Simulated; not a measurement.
# SnAu: altered inputs and their outcomes

Aim, for SnAu: alter the input in ways that users do by mistake, and trace each outcome to its cause.

The COD entry's cell or inner coordinates are ideal or old and differ from later refinements, so a difference from it is no clean test against experiment.

Program: an electronic-structure code. Level of theory: DFT PBE, scalar-relativistic, plane waves, PAW. These are calculated values, not measurements.

2 further runs of the same task are left out: 1 for a broken database entry, 1 set aside as unsound or not needed.

**Measured values to compare with.**

Structure determination on bulk crystals gives $a = 4.322$ Å and $c = 5.523$ Å, values quoted from earlier work [1].

Core-level photoemission with Al K$\alpha$ radiation was applied to a layer about 11 nm thick, made by depositing tin on Au(111) at room temperature, with a Au:Sn ratio of 0.9. Line-shape fits place Sn $4d_{5/2}$ at $24.18 \pm 0.05$ eV below the Fermi level, deeper than in tin metal, and Au $4f_{7/2}$ at 84.87 eV; the gold fit also has a second component at lower binding energy [1]. Screening of the core hole lowers such energies relative to a frozen-orbital calculation.

For an interdiffused 5 nm Au/Sn bilayer on Si(100), Sn $3d_{5/2}$ lies at 485.0 eV, which the source reads as a shift of 1.0 eV from metallic tin and as confirming a bimetallic compound [2]. The same value is given for the AuSn and AuSn$_2$ samples, and tin metal is usually placed close to this energy too, so this line alone is weak evidence of alloying and does not identify the phase.

Valence-band photoemission from thick AuSn layers on Au(111), where the substrate signal is almost fully suppressed, shows Au $5d$ peaks at 4.9 and 7 eV below the Fermi level, with a shoulder at 5.9 eV between them [1]. A weaker peak at 1.3 eV, which grows with tin deposition, is assigned with the help of a calculation to hybridised Au $5d$ and Sn $5p$ states [1]. These are maxima of a spectrum weighted by photoemission cross-sections, not energies of single bands.

Sources

[1] "Electronic structure of Au-Sn compounds grown on Au(111)" (2019, arXiv:1911.10002)
[2] "Microstructure and Optical Properties of Nanostructural Thin Films Fabricated through Oxidation of Au–Sn Intermetallic Compounds" (2021, doi:10.3390/ma14144034)

Compared below:

“Electronic structure of Au-Sn compounds grown on Au(111)”, 2019, arxiv:1911.10002 quotes, for a bulk crystal of SnAu: lattice constant a 4.322 Å; lattice constant c 5.523 Å.

The runs below are set against these values where they give the same quantity.

**1. The system as given**

The structure is hexagonal, space group P6_3/mmc (No. 194). The conventional cell has a = 4.314 Å, b = 4.314 Å, c = 5.512 Å, α = 90.00°, β = 90.00°, γ = 120.00°. Sn (site symmetry -6m2) has 6 Au at 2.85 Å as nearest neighbours. Around Au (site symmetry -3m) lie 2 Au at 2.76 Å and 6 Sn at 2.85 Å.

Structure file:

```
CELL_PARAMETERS angstrom
4.31400 0.00000 0.00000
-2.15700 3.73603 0.00000
0.00000 0.00000 5.51200
ATOMIC_POSITIONS crystal
Sn 0.33333 0.66667 0.25000
Sn 0.66667 0.33333 0.75000
Au 0.00000 0.00000 0.00000
Au 0.00000 0.00000 0.50000
```

Source of the structure: the Crystallography Open Database. It is taken as it stands there.

**2. The base input**

input.yaml reads:

```yaml
crystal:
  lattice:
    - [4.3139984447, 0.0, 0.0]
    - [-2.1569992223, 3.736032245, 0.0]
    - [0.0, 0.0, 5.512]
  atoms:
    - { symbol: Sn, position: [0.3333333333, 0.6666666667, 0.25] }
    - { symbol: Sn, position: [0.6666666667, 0.3333333333, 0.75] }
    - { symbol: Au, position: [0.0, 0.0, 0.0] }
    - { symbol: Au, position: [0.0, 0.0, 0.5] }
basis:
  ecutwfc: 420
kpoints:
  mp_grid: { grid: [12, 12, 8] }
hamiltonian:
  xc: pbe
scf:
  occupations: { method: gaussian, width: 0.1 }
output:
  forces: true
  stress: true
  eigenvalues: true
  populations: true
  write_density: true
  write_potential: true
  elf: true
  volumetric_format: npy
```

It was run beforehand and gave: -9586.9230 eV/atom at zero smearing, pressure 6.63 GPa, largest force 0.000 eV/Å, no gap on the mesh, in 6 SCF cycles and 18 s.

The trials below also drop the population analysis, and some take a cap on SCF cycles, a coarser mesh or a wider smearing so that they end quickly.

**3. Trial 1: the input is changed**

input.yaml reads:

```yaml
crystal:
  lattice:
    - [4.3139984447, 0.0, 0.0]
    - [-2.1569992223, 3.736032245, 0.0]
    - [0.0, 0.0, 5.512]
  atoms:
    - { symbol: Sn, position: [0.3869319927, 0.6675045921, 0.2709902732] }
    - { symbol: Sn, position: [0.6575055579, 0.334628863, 0.7966102136] }
    - { symbol: Au, position: [-0.029070367, -0.0190672348, 0.0382256866] }
    - { symbol: Au, position: [0.0153850556, 0.0154133726, 0.4724475761] }
basis:
  ecutwfc: 420
kpoints:
  mp_grid: { grid: [6, 6, 4] }
hamiltonian:
  xc: pbe
scf:
  occupations: { method: gaussian, width: 0.1 }
output:
  forces: true
  stress: true
  eigenvalues: true
relax:
  adjacent_minimum: "off"
  f_tol: 0.005
  max_steps: 1
  cell: { stress_tol: 0.05 }
```

Launch:

```
> dft run input.yaml --threads 1 --pin off --max-ram 2560MiB --backend cpu --events-out ev --progress --plain --runs-dir out
```

Output:

```text
Warning: RAYON_NUM_THREADS=1 ignored (pool sized by the plan → 1); use --threads N
Engine: dft, aarch64-unknown-linux-gnu
Pseudopotentials: kind: paw
Pseudopotential: Sn, paw, valence charge 14, recommended cutoff 420 eV (normal), Sn.paw
Pseudopotential: Au, paw, valence charge 19, recommended cutoff 420 eV (normal), Au.paw
Functional definition: PBE
  parameter kappa = 0.804
  parameter beta = 0.06672455060314922
  exchange = pbe_x(kappa = kappa, mu = beta*pi^2/3)
  correlation = pbe_c(beta = beta)
Crystal: 4 atoms, lattice volume = 88.838 Å³
Basis set: ecut = 420 eV, 1753 PW (Γ), exchange–correlation on 60×60×80 points (8 copies of the dense FFT grid, shifted against one another)
Bands: 40, of which v1, the nominal top of the filled ones, is band 33 counted from 1 (32 counted from 0)
Symmetry: 1 space group operations
Space group: P1 (ITA 1), of the structure as read, at distance tolerance 4.5e-5 Å
k-points: 76 of 144 (time reversal used)
Non-local potential: Sn, projectors of the file, l = 0: 2, l = 1: 2, l = 2: 2, l = 3: 2
Non-local potential: Au, projectors of the file, l = 0: 3, l = 1: 2, l = 2: 2, l = 3: 1
PAW form: soft (Blöchl's): semilocal exchange-correlation on the pseudo side does not see the compensation charge
PAW one-centre angular grid: Sn, 590 points (default); XC on 64 Gauss nodes
PAW one-centre angular grid: Au, 590 points (default); XC on 64 Gauss nodes
Initial density: superposition of atomic densities (neutral atoms: chi_scale 0, normalization atom), corrected by the library's trained network
Initial wavefunctions: pseudopotential atomic-orbital guess
Functional: x = pbe(κ = 0.804, μ = 0.2195149727645171), c = pbe(β = 0.06672455060314922)
SCF iter   1: F=—  HF=-38346.414116 eV  |F-HF|=—  |Δ(HF+E_count)|=         —  Δρ=2.32e-3  dr2=2.85e-3  ethr=1.77e-3  ⟨swp⟩=7.1  Hψ=12725  notcnv=0  defer=16
preconditioner: auto → LDOS  [metal: Δε(μ)=0.004 eV  Ē_g=15.884 eV  σ=0.100 eV  W_gap=0.03  n_scr=22 (ndim 8)  ℏωp=27.9 eV  f_vac=0.022  D(μ)=2.06/eV (n_scr^D=20)  β→1.0]
SCF iter   2: F=—  HF=-38346.415742 eV  |F-HF|=—  |Δ(HF+E_count)|=   1.63e-3  Δρ=1.09e-3  dr2=1.42e-3  ethr=4.31e-6  ⟨swp⟩=2.6  Hψ=6055  notcnv=0  defer=26
SCF iter   3: F=—  HF=-38346.415349 eV  |F-HF|=—  |Δ(HF+E_count)|=   3.93e-4  Δρ=3.88e-4  dr2=2.19e-4  ethr=2.15e-6  ⟨swp⟩=2.0  Hψ=5098  notcnv=0  defer=26
SCF iter   4: F=—  HF=-38346.415308 eV  |F-HF|=—  |Δ(HF+E_count)|=   4.12e-5  Δρ=1.14e-4  dr2=1.30e-5  ethr=3.31e-7  ⟨swp⟩=2.0  Hψ=4804  notcnv=0  defer=26
SCF iter   5: F=—  HF=-38346.415300 eV  |F-HF|=—  |Δ(HF+E_count)|=   7.82e-6  Δρ=2.94e-5  dr2=1.59e-6  ethr=1.96e-8  ⟨swp⟩=2.0  Hψ=4376  notcnv=0  defer=26
SCF iter   6: F=—  HF=-38346.415310 eV  |F-HF|=—  |Δ(HF+E_count)|=   1.01e-5  Δρ=7.38e-6  dr2=5.47e-8  ethr=2.41e-9  ⟨swp⟩=2.0  Hψ=4056  notcnv=0  defer=26
SCF iter   7: F=—  HF=-38346.415310 eV  |F-HF|=—  |Δ(HF+E_count)|=   7.87e-9  Δρ=2.50e-6  dr2=8.10e-9  ethr=8.29e-11  ⟨swp⟩=2.0  Hψ=4821  notcnv=0  defer=26
SCF iter   8: F=—  HF=-38346.415310 eV  |F-HF|=—  |Δ(HF+E_count)|=  8.15e-10  Δρ=7.59e-7  dr2=4.40e-10  ethr=1.23e-11  ⟨swp⟩=2.0  Hψ=4808  notcnv=0  defer=26
SCF iter   9: F=-38346.415310 eV  HF=-38346.415310 eV  |F-HF|=7.28e-12  |Δ(HF+E_count)|=  2.62e-10  Δρ=2.06e-7  dr2=3.86e-11  ethr=1.00e-12  ⟨swp⟩=8.4  Hψ=14959  notcnv=0
SCF 1 converged in 9 iterations: F = -38346.415310 eV  dr2 = 3.86e-11
relax step   1: F+E_penalty+E_count = -38346.41531012 eV  Δ(F+E_penalty+E_count) = +0.000e0 eV  max|allowed force component| = 5.970e0 eV/Å  Δτ_max = 0.0000 Å  P = +15.312 GPa  Ω = 88.838 Å³  (9 SCF iters, accepted)
Step failed. What follows is not a result of the run: it is the report of the last solve that finished, which converged after 9 SCF iterations.
Free energy (F): -38346.415310 eV
Harris-Foulkes:  -38346.415310 eV  (|F-HF|=7.28e-12)
Internal energy: -38346.404980 eV  (E = F + TS)
E sigma→0 (E₀):  -38346.410145 eV
Entropy (-TS):   -0.010330 eV (-2.582 meV/atom)
Fermi energy:    14.875646 eV
--- Per-component energies (eV) ---
  E_band       = -735.560008
  E_kinetic    = 1590.695230
  E_local      = -6468.177015  (includes V_loc(G=0)·N_el)
  E_nonlocal   = 80.626361
  E_hartree    = 3121.927197
  E_xc         = -1224.870382
  E_vxc        = -747.736516  (∫ρ·V_xc dr)
  E_paw        = -27686.594644  (= ΣΔE_a)
  E_vpaw       = -1434.825249  (= ΣTr[D̂ρ^β])
  E_aug_tail   = 0.002820  (compensation charges beyond the density's cutoff)
  E_ewald      = -7760.014547
  E_smearing   = -0.010330  (= −TS)
  E_closure    = -0.000000  (closes the sum)
  Σ components = -38346.415310   (vs F -38346.415310, Δ=0.00e0)
--- Forces (eV/Å), atoms counted from 1 ---
  atom   1  Sn    -2.41069722    -0.70811589     0.38779492
  atom   2  Sn    -0.03847240    -0.21700449    -0.81693632
  atom   3  Au     1.27424462     0.63593121    -5.54067394
  atom   4  Au     1.17492809     0.28919291     5.96981472
  max |Σ_I F_I| component: 3.73e-6 eV/Å
--- Stress (GPa, compression-positive) ---
       11.394290       5.476414      -0.207207
        5.476414      11.274324       0.297120
       -0.207207       0.297120      23.267599
  P = ⅓ Tr σ = 15.3121 GPa (153.121 kbar)
--- Band table (eV; the first three rows and the last of 76) ---
  k-point 0: bands = ["-91.8492", "-91.5938", "-43.4969", "-43.3321", "-43.2331", "-43.0741", "-42.9909", "-42.9508", "-7.0384", "-7.0179", "-7.0157", "-6.9871", "-6.9690", "-6.8242", "-6.8222", "-6.8033", "-6.8020", "-6.7989", "3.5166", "7.3428", "7.5982", "8.1095", "8.3151", "8.6933", "8.8392", "9.1061", "9.8897", "9.9272", "10.9090", "11.0595", "13.7930", "15.3868", "16.1668", "17.2667", "17.8603", "18.0290", "18.3560", "19.1972", "20.3009", "21.5128"]
  k-point 1: bands = ["-91.8492", "-91.5938", "-43.4884", "-43.3320", "-43.2329", "-43.0745", "-42.9966", "-42.9541", "-7.0387", "-7.0181", "-7.0154", "-6.9833", "-6.9682", "-6.8243", "-6.8232", "-6.8058", "-6.8024", "-6.7991", "3.8302", "6.4861", "7.6288", "8.0186", "8.4303", "8.9047", "9.0635", "9.6378", "9.7381", "9.9888", "10.6121", "10.7353", "13.8477", "15.9092", "16.6595", "16.9077", "17.7284", "18.0249", "18.3953", "19.2336", "20.1213", "20.8285"]
  k-point 2: bands = ["-91.8492", "-91.5939", "-43.4796", "-43.3319", "-43.2327", "-43.0750", "-43.0033", "-42.9566", "-7.0390", "-7.0183", "-7.0151", "-6.9793", "-6.9675", "-6.8255", "-6.8236", "-6.8085", "-6.8027", "-6.7990", "4.4061", "5.4364", "8.0074", "8.1445", "8.6555", "9.0156", "9.0894", "9.5342", "9.6069", "10.0473", "10.3514", "10.3985", "14.7954", "15.3844", "16.9443", "17.3462", "17.3883", "17.6490", "19.0032", "19.6457", "19.8918", "20.3191"]
  k-point 75: bands = ["-91.8492", "-91.5939", "-43.4795", "-43.3321", "-43.2332", "-43.0751", "-43.0034", "-42.9571", "-7.0344", "-7.0162", "-7.0093", "-6.9818", "-6.9624", "-6.8276", "-6.8174", "-6.8109", "-6.7971", "-6.7909", "5.6051", "6.6951", "7.8769", "8.1091", "8.2516", "8.7677", "9.5294", "9.8056", "9.9773", "10.2322", "10.2592", "10.3855", "10.5850", "11.5949", "14.9184", "15.6749", "16.5186", "16.5967", "19.0333", "19.7580", "22.0614", "22.6921"]
End of that report.
Error: variable-cell relaxation did not converge after 1 steps: max|allowed force component| = 5.97e0 eV/Å (threshold 5.0e-3), largest principal stress residual = 2.33e1 GPa on the free part of the cell (threshold 5.0e-2). Raise `relax.max_steps` over both its present limit and 1, loosen the thresholds, or start from a cell closer to the target (`relax.cell.p_target` or `relax.cell.sigma_target`). Where this run's directory can be resumed (`checkpoint.write`), a resume goes on for up to `relax.max_steps` more
```

It took 27 s on 1 thread of Arm Neoverse V2, shared host; peak memory 0.46 GiB.

**Diagnosis.** The run did not converge. The fault is a relaxation cut at too few steps. Forces or stress still stood over their tolerances at the last step allowed. The cure is more steps.

[end of part 1 of 3]
